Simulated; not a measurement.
# C₃H₆BN: one molecule under many settings

Aim: run C₃H₆BN under a spread of inputs, and see what each costs and gives.

Program: an electronic-structure code, Gaussian basis. Level of theory: the settings change from run to run. These are calculated values, not measurements.

## Step 1: The geometry

The geometry comes from an earlier relaxation with PBE0-D4 in a triple-zeta def2 set; it is a stationary point, not always the lowest conformer.

SMILES `CNC1=CB1`, 11 atoms, charge 0, spin multiplicity 1.

Atoms are counted from 1 here; the program's logs count them from 0.

Bond lengths: C1–N2 1.441 Å, C1–H6 1.094 Å, C1–H7 1.089 Å, C1–H8 1.095 Å, N2–C3 1.327 Å, N2–H9 1.007 Å, C3–C4 1.365 Å, C3–B5 1.483 Å, C4–B5 1.450 Å, C4–H10 1.081 Å, B5–H11 1.184 Å. Angles: N2–C1–H6 111.4°, N2–C1–H7 108.2°, N2–C1–H8 111.8°, H6–C1–H7 108.4°, H6–C1–H8 108.5°, H7–C1–H8 108.4°, C1–N2–C3 123.5°, C1–N2–H9 117.7°, C3–N2–H9 118.8°, N2–C3–C4 142.0°, N2–C3–B5 156.9°, C4–C3–B5 61.0°, C3–C4–B5 63.5°, C3–C4–H10 139.3°, B5–C4–H10 157.2°, C3–B5–C4 55.5°, C3–B5–H11 151.6°, C4–B5–H11 152.9°.

## Step 2: wB97X-V/def2-mTZVPP

Options: charge +1, multiplicity 2, a point charge of 1.00 e beside it.

Contents of in.yaml:

```yaml
crystal:
  periodic: [false, false, false]
  atoms:
    - {symbol: C, position_ang: [-0.963990, 0.738383, -1.241439]}
    - {symbol: N, position_ang: [0.270549, 0.155157, -0.779696]}
    - {symbol: C, position_ang: [0.445250, -0.308405, 0.451635]}
    - {symbol: C, position_ang: [1.380270, -0.884709, 1.261861]}
    - {symbol: B, position_ang: [0.074160, -0.651533, 1.845787]}
    - {symbol: H, position_ang: [-1.345772, 0.218305, -2.124994]}
    - {symbol: H, position_ang: [-1.700624, 0.649244, -0.444226]}
    - {symbol: H, position_ang: [-0.845839, 1.798849, -1.486050]}
    - {symbol: H, position_ang: [1.045850, 0.129250, -1.422043]}
    - {symbol: H, position_ang: [2.410499, -1.208769, 1.223172]}
    - {symbol: H, position_ang: [-0.704955, -0.692571, 2.736492]}
basis:
  gaussian: {orbitals: def2-mTZVPP, point_charges: [{charge: 1.00, position_ang: [5.734, 0.167, -0.426]}]}
total_charge: 1
magnetization: {spin_polarized: true, initial_magnetization: 1}
hamiltonian: {xc: {name: wB97X-V}}
```

On the command line:

```sh
$ dft run in.yaml --threads 2 --pin off --events-out ev --progress --plain --max-ram 4352MiB
```

The log of the run:

```text
Functional definition: wB97X-V
  name "wB97X-V"
  cite "Mardirossian & Head-Gordon, Phys. Chem. Chem. Phys. 16, 9904 (2014) doi:10.1039/C3CP54374A"
  cite "Becke, J. Chem. Phys. 107, 8554 (1997) doi:10.1063/1.475007"
  cite "Vydrov & Van Voorhis, J. Chem. Phys. 133, 244103 (2010) doi:10.1063/1.3521275"
  parameter omega = 0.3/bohr
  parameter cx = 0.167
  parameter cx1 = 0.603
  parameter cx2 = 1.194
  parameter css0 = 0.556
  parameter css1 = -0.257
  parameter cos0 = 1.219
  parameter cos1 = -1.850
  parameter b = 6.0
  parameter c = 0.01
  exchange = spin_sum(e_x_unif_sr(omega)*poly(b97_u_x, 1 - cx, cx1, cx2)) + cx*exact_x_sr(omega) + exact_x_lr(omega)
  correlation = spin_sum(e_c_pw_same_spin*poly(b97_u_same, css0, css1))
      + integral(e_c_pw_opposite_spin*poly(b97_u_opposite, cos0, cos1)) + vv10(b, c)
1228 factors; their error is unknown
276 factors; integrals over basis functions are off by at most 1.3e-5 eV
mean field evaluation 1: about -5355.3851 eV, gradient 3.8e1 eV
mean field evaluation 2: about -5359.2966 eV, gradient 2.5e1 eV
mean field evaluation 4: about -5362.2121 eV, gradient 2.1e0 eV
mean field evaluation 8: about -5362.2576 eV, gradient 1.5e-1 eV
mean field evaluation 16: about -5362.2434 eV, gradient 1.3e-3 eV
mean field -5362.24339375 eV, -197.0588100612 hartree, gradient 4.5e-5 eV, S^2 0.775503; 2 other end points of the search recorded, 0 dependent functions left out
reference -5362.24339191 eV, -197.0588099936 hartree; 18, 17 occupied and 112, 113 virtual orbitals, 1228 factors
Total energy: -5362.24339191 eV, -197.0588099936 hartree
```

Run time: 15 s. Hardware: 2 threads of Arm Neoverse V2, shared host; peak memory 0.49 GiB.

⟨S²⟩ 0.776.

## Step 3: PBE/def2-TZVPD

This run has charge -1, multiplicity 2, relativity set to none, high accuracy.

Changes to in.yaml since step 2:

```diff
@@ -15,5 +15,7 @@
 basis:
-  gaussian: {orbitals: def2-mTZVPP, point_charges: [{charge: 1.00, position_ang: [5.734, 0.167, -0.426]}]}
-total_charge: 1
+  gaussian: {orbitals: def2-TZVPD}
+total_charge: -1
 magnetization: {spin_polarized: true, initial_magnetization: 1}
-hamiltonian: {xc: {name: wB97X-V}}
+hamiltonian: {xc: {name: PBE}, pseudopotentials: {relativity: none}}
+accuracy: high
+output: {forces: true}
```

The command is unchanged.

The log of the run, cut to the lines that bear on the results:

```text
Functional definition: PBE
  name "PBE"
  cite "Perdew, Burke & Ernzerhof, Phys. Rev. Lett. 77, 3865 (1996) doi:10.1103/PhysRevLett.77.3865"
  parent pbe
[...]
3932 factors; integrals over basis functions are off by at most 3.6e-9 eV
[...]
mean field -5367.38219361 eV, -197.2476574730 hartree, gradient 6.4e-8 eV, S^2 0.750148; 10 other end points of the search recorded, 0 dependent functions left out
[...]
reference -5367.38219745 eV, -197.2476576141 hartree; 19, 18 occupied and 220, 221 virtual orbitals, 3932 factors
Total energy: -5367.38219745 eV, -197.2476576141 hartree
Atom 0 at    -0.963990     0.738383    -1.241439 Å, force    -0.020450    -0.017330     0.022341 eV/Å
Atom 1 at     0.270549     0.155157    -0.779696 Å, force    -0.263821    -0.030979     0.326976 eV/Å
Atom 2 at     0.445250    -0.308405     0.451635 Å, force    -0.271881     0.235629    -0.429049 eV/Å
Atom 3 at     1.380270    -0.884709     1.261861 Å, force     0.478845    -0.267932     0.326735 eV/Å
Atom 4 at     0.074160    -0.651533     1.845787 Å, force    -0.233459    -0.039042     0.338266 eV/Å
Atom 5 at    -1.345772     0.218305    -2.124994 Å, force    -0.119966    -0.159178    -0.317419 eV/Å
Atom 6 at    -1.700624     0.649244    -0.444226 Å, force    -0.206036    -0.007926     0.185222 eV/Å
Atom 7 at    -0.845839     1.798849    -1.486050 Å, force     0.044256     0.353867    -0.101792 eV/Å
Atom 8 at     1.045850     0.129250    -1.422043 Å, force     0.430752     0.004656    -0.416114 eV/Å
Atom 9 at     2.410499    -1.208769     1.223172 Å, force     0.243087    -0.073912    -0.014380 eV/Å
Atom 10 at    -0.704955    -0.692571     2.736492 Å, force    -0.081327     0.002146     0.079214 eV/Å
Dipole moment:     0.547552     0.114989    -0.883318 e Å
```

Wall time 1.9 min (2 threads of Arm Neoverse V2, shared host); peak memory 1.8 GiB.

Largest force 0.639 eV/Å, ⟨S²⟩ 0.750.

## Step 4: PBEsol/ANO-RCC-VTZP

Options: D3(BJ) with three-body dispersion.

Changes to in.yaml since step 3:

```diff
@@ -15,7 +15,3 @@
 basis:
-  gaussian: {orbitals: def2-TZVPD}
-total_charge: -1
-magnetization: {spin_polarized: true, initial_magnetization: 1}
-hamiltonian: {xc: {name: PBE}, pseudopotentials: {relativity: none}}
-accuracy: high
-output: {forces: true}
+  gaussian: {orbitals: ANO-RCC-VTZP}
+hamiltonian: {xc: {name: PBEsol}, dispersion: d3bjatm}
```

The command is unchanged.

The log of the run:

```text
Functional definition: PBEsol
  name "PBEsol"
  cite "Perdew et al., Phys. Rev. Lett. 100, 136406 (2008) doi:10.1103/PhysRevLett.100.136406"
  cite "Perdew, Burke & Ernzerhof, Phys. Rev. Lett. 77, 3865 (1996) doi:10.1103/PhysRevLett.77.3865"
  parent pbesol
  exchange = pbesol_x
  correlation = pbesol_c
1480 factors; their error is unknown
mean field evaluation 1: about -5334.3615 eV, gradient 7.5e1 eV
mean field evaluation 2: about -5312.8868 eV, gradient 1.2e2 eV
mean field evaluation 4: about -5347.3910 eV, gradient 1.2e1 eV
mean field evaluation 8: about -5347.7186 eV, gradient 1.8e-1 eV
mean field evaluation 16: about -5347.6807 eV, gradient 4.1e-4 eV
mean field -5347.68073062 eV, -196.5236420622 hartree, gradient 5.4e-5 eV, S^2 0.000000; 0 other end points of the search recorded, 0 dependent functions left out
reference -5347.68079438 eV, -196.5236444053 hartree; 18, 18 occupied and 216, 216 virtual orbitals, 1480 factors
Total energy: -5347.75571664 eV, -196.5263977476 hartree
Relativity: scalar
```

It took 7 s on 2 threads of Arm Neoverse V2, shared host; peak memory 0.37 GiB.

## Step 5: PBE/pcseg-2

Options: D4 dispersion, relativity set to none.

Changes to in.yaml since step 4:

```diff
@@ -15,3 +15,4 @@
 basis:
-  gaussian: {orbitals: ANO-RCC-VTZP}
-hamiltonian: {xc: {name: PBEsol}, dispersion: d3bjatm}
+  gaussian: {orbitals: pcseg-2}
+hamiltonian: {xc: {name: PBE}, dispersion: d4, pseudopotentials: {relativity: none}}
+output: {forces: true}
```

Same command.

The log of the run, cut to the lines that bear on the results:

```text
Functional definition: PBE
  name "PBE"
  cite "Perdew, Burke & Ernzerhof, Phys. Rev. Lett. 77, 3865 (1996) doi:10.1103/PhysRevLett.77.3865"
  parent pbe
[...]
1122 factors; their error is unknown
[...]
mean field -5368.39263169 eV, -197.2847903873 hartree, gradient 2.0e-5 eV, S^2 0.000000; 0 other end points of the search recorded, 0 dependent functions left out
[...]
reference -5368.39268836 eV, -197.2847924698 hartree; 18, 18 occupied and 216, 216 virtual orbitals, 1122 factors
Total energy: -5368.58426840 eV, -197.2918329067 hartree
Atom 0 at    -0.963990     0.738383    -1.241439 Å, force    -0.119508     0.067756    -0.089652 eV/Å
Atom 1 at     0.270549     0.155157    -0.779696 Å, force    -0.047288     0.008630     0.003706 eV/Å
Atom 2 at     0.445250    -0.308405     0.451635 Å, force    -0.177139     0.097510    -0.123844 eV/Å
Atom 3 at     1.380270    -0.884709     1.261861 Å, force     0.357304    -0.184670     0.201979 eV/Å
Atom 4 at     0.074160    -0.651533     1.845787 Å, force    -0.225405    -0.010267     0.251552 eV/Å
Atom 5 at    -1.345772     0.218305    -2.124994 Å, force    -0.089402    -0.091952    -0.179106 eV/Å
Atom 6 at    -1.700624     0.649244    -0.444226 Å, force    -0.146435    -0.013191     0.151011 eV/Å
Atom 7 at    -0.845839     1.798849    -1.486050 Å, force     0.008127     0.213070    -0.055686 eV/Å
Atom 8 at     1.045850     0.129250    -1.422043 Å, force     0.292194    -0.003767    -0.264870 eV/Å
Atom 9 at     2.410499    -1.208769     1.223172 Å, force     0.229072    -0.076468     0.004661 eV/Å
Atom 10 at    -0.704955    -0.692571     2.736492 Å, force    -0.081522    -0.006653     0.100249 eV/Å
Dipole moment:     0.031056     0.199057    -0.606841 e Å
```

Wall time 3.7 s (2 threads of Arm Neoverse V2, shared host).

Largest force 0.450 eV/Å, dipole 3.07 D.

## Step 6: PBE0-DH/def2-mTZVPP

Set apart from the defaults: charge +1, multiplicity 2.

Changes to in.yaml since step 5:

```diff
@@ -15,4 +15,5 @@
 basis:
-  gaussian: {orbitals: pcseg-2}
-hamiltonian: {xc: {name: PBE}, dispersion: d4, pseudopotentials: {relativity: none}}
-output: {forces: true}
+  gaussian: {orbitals: def2-mTZVPP}
+total_charge: 1
+magnetization: {spin_polarized: true, initial_magnetization: 1}
+hamiltonian: {xc: {name: PBE0-DH}}
```

Same command.

The log of the run, cut to the lines that bear on the results:

```text
Functional definition: PBE0-DH
  name "PBE0-DH"
  cite "Brémond & Adamo, J. Chem. Phys. 135, 024106 (2011) doi:10.1063/1.3604569"
  cite "Perdew, Burke & Ernzerhof, Phys. Rev. Lett. 77, 3865 (1996) doi:10.1103/PhysRevLett.77.3865"
[...]
1205 factors; integrals over basis functions are off by at most 1.0e-3 eV
[...]
mean field -5356.90094758 eV, -196.8624787857 hartree, gradient 8.4e-6 eV, S^2 0.791429; 0 other end points of the search recorded, 0 dependent functions left out
5 core orbitals not correlated: weight in the atoms' cores, before any rotation towards them, 1.000 or more for the frozen orbitals, at most 0.000 for the correlated occupied ones
reference -5356.90096643 eV, -196.8624794782 hartree; 13, 12 occupied and 112, 113 virtual orbitals, 1205 factors
second order -21.62717804 eV of doubles, -0.00000000 eV of singles
Total energy: -5359.60436368 eV, -196.9618274949 hartree
```

Run time: 5.5 s. Hardware: 2 threads of Arm Neoverse V2, shared host; peak memory 0.32 GiB.

⟨S²⟩ 0.791.

[end of part 1 of 2]
